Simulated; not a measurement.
# SnTe: response to strain

SnTe is deformed so: z strained by -1.5 % at fixed volume. What stress and forces result, by LAPW, PAW and all-electron datasets made for the crystal?

Method: DFT PBE, scalar-relativistic.

### 1 Starting point

The structure is cubic, space group Fm-3m (No. 225). Conventional cell: a = 6.313 Å, b = 6.313 Å, c = 6.313 Å, α = 90.00°, β = 90.00°, γ = 90.00°. Around Sn (site symmetry m-3m) lie 6 Te at 3.16 Å. Around Te (site symmetry m-3m) lie 6 Sn at 3.16 Å.

Coordinates:

```cif
data_structure
_symmetry_space_group_name_H-M 'P 1'
_symmetry_Int_Tables_number 1
_cell_length_a 4.4640
_cell_length_b 4.4640
_cell_length_c 4.4640
_cell_angle_alpha 60.000
_cell_angle_beta 60.000
_cell_angle_gamma 60.000
_cell_volume 62.90
loop_
_atom_site_label
_atom_site_type_symbol
_atom_site_fract_x
_atom_site_fract_y
_atom_site_fract_z
_atom_site_occupancy
Sn1 Sn 0.00000 0.00000 0.00000 1
Te1 Te 0.50000 0.50000 0.50000 1
```

Atoms are numbered in the order of the input: Sn1, Te2.

### 2 After the deformation

Space group Fm-3m before, I4/mmm after.

### 3 All-electron LAPW

input.yaml

```yaml
crystal:
  lattice:
    - [0.0, 3.180443453, 3.1091525]
    - [3.180443453, 0.0, 3.1091525]
    - [3.180443453, 3.180443453, 0.0]
  atoms:
    - { symbol: Sn, position: [0.0, 0.0, 0.0] }
    - { symbol: Te, position: [0.5, 0.5, 0.5] }
kpoints:
  mp_grid: { grid: [11, 11, 11] }
scf:
  occupations: { method: fermi_dirac, width: 0.08 }
hamiltonian:
  xc: pbe
  pseudopotentials: { kind: all_electron, lapw: { basis_error: 0.00025 } }
output:
  forces: true
  stress: true
  eigenvalues: true
```

Run with:

```console
> dft run input.yaml --threads 1 --pin off --max-ram 2048MiB --backend cpu --events-out ev --progress --plain --runs-dir out
```

What it wrote, cut to the lines that bear on the results:

```text
LAPW: plane waves up to 7.682 Å⁻¹, error target 2.5e-4 eV per atom; small_component_spin mean_spin; Sn in spheres of 1.567 Å, 22 of its electrons in bands, Dirac shells []; Te in spheres of 1.542 Å, 24 of its electrons in bands, Dirac shells []
[...]
Pseudopotentials: kind: all_electron
Pseudopotential: Sn, LAPW, valence charge 22, Koelling and Harmon's equation, gaussian nucleus
Pseudopotential: Te, LAPW, valence charge 24, Koelling and Harmon's equation, gaussian nucleus
Functional definition: PBE
[...]
Crystal: 2 atoms, lattice volume = 62.900 Å³
Basis set: ecut = 224.83793979843205 eV, 515 PW (Γ), exchange–correlation at level 2
Bands: 28, of which v1, the nominal top of the filled ones, is band 23 counted from 1 (22 counted from 0)
Symmetry: 16 space group operations
Space group: I4/mmm (ITA 139), of the structure as read, at distance tolerance 4.0e-5 Å
k-points: 126 of 1331
[...]
SCF iter   1: F=—  HF=-352974.402232 eV  |F-HF|=—  |Δ(HF+E_count)|=         —  Δρ=1.27e-2  dr2=2.20e-1  ethr=4.78e-4  ⟨swp⟩=2.7  Hψ=22590  notcnv=0
[...]
SCF iter   7: F=-352974.352218 eV  HF=-352974.352218 eV  |F-HF|=0.00e0  |Δ(HF+E_count)|=   2.88e-7  Δρ=2.90e-6  dr2=8.34e-9  ethr=1.19e-9  ⟨swp⟩=2.9  Hψ=10836  notcnv=0
[...]
SCF converged after 7 iterations
Free energy (F): -352974.352218 eV
[...]
E sigma→0 (E₀):  -352974.351291 eV
Entropy (-TS):   -0.001854 eV (-0.927 meV/atom)
Fermi energy:    11.972968 eV
[...]
--- Forces (eV/Å), atoms counted from 1 ---
  atom   1  Sn    -0.00000000     0.00000000    -0.00000000
  atom   2  Te     0.00000000     0.00000000    -0.00000000
[...]
--- Stress (GPa, compression-positive) ---
        1.047595       0.000000       0.000000
        0.000000       1.047595       0.000000
        0.000000       0.000000       4.211720
  P = ⅓ Tr σ = 2.1023 GPa (21.023 kbar)
--- Band table (eV; the first three rows and the last of 126) ---
[...]
```

It took 41 s on 1 thread of Arm Neoverse V2, shared host; peak memory 0.65 GiB.

Read from it: pressure 2.10 GPa; gap on the k mesh 0.39 eV (an odd mesh misses the zone boundary).

### 4 PAW with frozen cores

input.yaml, as its differences from that of step 3:

```diff
@@ -14,3 +14,3 @@
   xc: pbe
-  pseudopotentials: { kind: all_electron, lapw: { basis_error: 0.00025 } }
+  pseudopotentials: { kind: paw }
 output:
@@ -19 +19,2 @@
   eigenvalues: true
+  efg: { contact_densities: true }
```

Run with:

```console
> dft run input.yaml --threads 1 --pin off --max-ram 2048MiB --backend cpu --events-out ev --progress --plain --runs-dir out
```

What it wrote, cut to the lines that bear on the results:

```text
Sn, Te: output.efg is read without spin–orbit coupling, which moves field gradients at and beside such atoms by some per cent and up to a factor of two; PAW files take it under magnetization.noncollinear and magnetization.spin_orbit
[...]
Pseudopotentials: kind: paw
Pseudopotential: Sn, paw, valence charge 14, recommended cutoff 420 eV (normal)
Pseudopotential: Te, paw, valence charge 16, recommended cutoff 420 eV (normal)
[... 1 set-up line as earlier in the session ...]
[...]
Crystal: 2 atoms, lattice volume = 62.900 Å³
Basis set: ecut = 420 eV, 1243 PW (Γ), exchange–correlation on 60×60×64 points (8 copies of the dense FFT grid, shifted against one another)
Bands: 19, of which v1, the nominal top of the filled ones, is band 15 counted from 1 (14 counted from 0)
[... 2 set-up lines as earlier in the session ...]
k-points: 126 of 1331
[...]
  atom   1  Sn     0.00000000     0.00000000    -0.00000000
  atom   2  Te     0.00000000     0.00000000     0.00000000
[...]
--- Stress (GPa, compression-positive) ---
        1.045019       0.000000       0.000000
        0.000000       1.045019       0.000000
        0.000000       0.000000       4.210137
  P = ⅓ Tr σ = 2.1001 GPa (21.001 kbar)
--- PAW observables at the nuclei: V_zz in 10²¹ V/m², potentials from the cell's mean, atoms counted from 1 ---
  atom   1  Sn V_zz =    -3.461356   η = 0.0000   by run symmetry: allowed
            electrostatic potential = -8172.331701 V   contact ρ = 1236473.870441 e/Å³
  atom   2  Te V_zz =    -0.761842   η = 0.0000   by run symmetry: allowed
            electrostatic potential = -8648.551052 V   contact ρ = 1468741.137212 e/Å³
--- Band table (eV; the first three rows and the last of 126) ---
  k-point 0: bands = ["-27.4493", "-27.4458", "-27.4443", "-27.4443", "-27.4425", "-12.2994", "-12.2953", "-12.2923", "-12.2894", "-12.2894", "-3.1619", "4.9114", "7.3096", "7.5596", "7.5596", "12.7655", "12.7655", "13.3262", "14.3399"]
[...]
```

Wall time 9.8 s (1 thread of Arm Neoverse V2, shared host); peak memory 0.46 GiB.

This run gives: pressure 2.10 GPa; gap on the k mesh 0.39 eV (an odd mesh misses the zone boundary); Vzz Sn1 -3.46 (η = 0.00), Te2 -0.76 (η = 0.00) (10²¹ V/m²).

### 5 Datasets made for this crystal

input.yaml, as its differences from that of step 4:

```diff
@@ -14,3 +14,3 @@
   xc: pbe
-  pseudopotentials: { kind: paw }
+  pseudopotentials: { kind: all_electron, datasets: crystal }
 output:
```

Run with:

```console
> dft run input.yaml --threads 1 --pin off --max-ram 2048MiB --backend cpu --events-out ev --progress --plain --runs-dir out
```

What it wrote, cut to the lines that bear on the results:

```text
[...]
Sn, Te: output.efg is read without spin–orbit coupling, which moves field gradients at and beside such atoms by some per cent and up to a factor of two; PAW files take it under magnetization.noncollinear and magnetization.spin_orbit
[...]
[... 1 set-up line as earlier in the session ...]
Pseudopotential: Sn, paw, valence charge 14, recommended cutoff 240 eV (normal), Koelling and Harmon's equation, gaussian nucleus
Pseudopotential: Te, paw, valence charge 16, recommended cutoff 240 eV (normal), Koelling and Harmon's equation, gaussian nucleus
[... 1 set-up line as earlier in the session ...]
[...]
Crystal: 2 atoms, lattice volume = 62.900 Å³
Basis set: ecut = 240 eV, 535 PW (Γ), exchange–correlation on 48×48×48 points (8 copies of the dense FFT grid, shifted against one another)
Bands: 14, of which v1, the nominal top of the filled ones, is band 10 counted from 1 (9 counted from 0)
[...]
        0.000000       0.000000       4.211559
  P = ⅓ Tr σ = 2.1021 GPa (21.021 kbar)
  It holds what live shells' own plane waves past their cutoff add
--- PAW observables at the nuclei: V_zz in 10²¹ V/m², potentials from the cell's mean, atoms counted from 1 ---
  atom   1  Sn V_zz =    -3.524413   η = 0.0000   by run symmetry: allowed
            electrostatic potential = -8172.286612 V   contact ρ = 1236385.960819 e/Å³
  atom   2  Te V_zz =    -0.770047   η = 0.0000   by run symmetry: allowed
            electrostatic potential = -8648.530887 V   contact ρ = 1468582.380346 e/Å³
--- Band table (eV; the first three rows and the last of 126) ---
  k-point 0: bands = ["-9.9525", "-9.9483", "-9.9469", "-9.9435", "-9.9435", "-0.8127", "7.2611", "9.6586", "9.9087", "9.9087", "15.1148", "15.1148", "15.6753", "16.6879"]
[...]
  guard bands above this table: 0 of the run's 14 bands, where the rule asks 2: the bands that hold charge and the lowest empty level above them stay in the table. A level can be missing at the table's top as with no guard band: raise scf.n_extra_bands
```

It took 15 s on 1 thread of Arm Neoverse V2, shared host; peak memory 0.64 GiB.

This run gives: pressure 2.10 GPa; gap on the k mesh 0.39 eV (an odd mesh misses the zone boundary); Vzz Sn1 -3.52 (η = 0.00), Te2 -0.77 (η = 0.00) (10²¹ V/m²).

### 6 Stress and forces compared

Stress (GPa, compression positive):

```
          method    xx    yy    zz    yz    xz    xy
            LAPW  1.05  1.05  4.21  0.00  0.00  0.00
             PAW  1.05  1.05  4.21  0.00  0.00  0.00
crystal datasets  1.05  1.05  4.21  0.00  0.00  0.00
```

| method | pressure (GPa) | gap on the k mesh (eV) | Vzz Sn1 (10²¹ V/m²) | Vzz Te2 (10²¹ V/m²) | SCF cycles, by the record's count | time |
| --- | --- | --- | --- | --- | --- | --- |
| LAPW | 2.10 | 0.39 | – | – | 7 | 41 s |
| PAW | 2.10 | 0.39 | -3.46 | -0.76 | 6 | 9.8 s |
| crystal datasets | 2.10 | 0.39 | -3.52 | -0.77 | 7 | 15 s |

### 7 Outcome

| quantity | value |
| --- | --- |
| pressure | LAPW 2.10, PAW 2.10, crystal datasets 2.10 GPa |
| largest shear or deviatoric stress (LAPW) | 2.11 GPa |

**Reading.** The largest part of the stress beyond the pressure is 2.11 GPa in size, in the zz component; the atoms are carried along and not relaxed. No run of the undeformed cell stands beside it, so pressure and stress hold what the given cell had before the change, as far as its symmetry allows. PAW: stress within 0.01 GPa of LAPW. Crystal datasets: stress within 0.01 GPa of LAPW. Spin-orbit coupling is left out, though the cell holds Te; in elements this heavy it can shift bands and gaps by tenths of an eV.
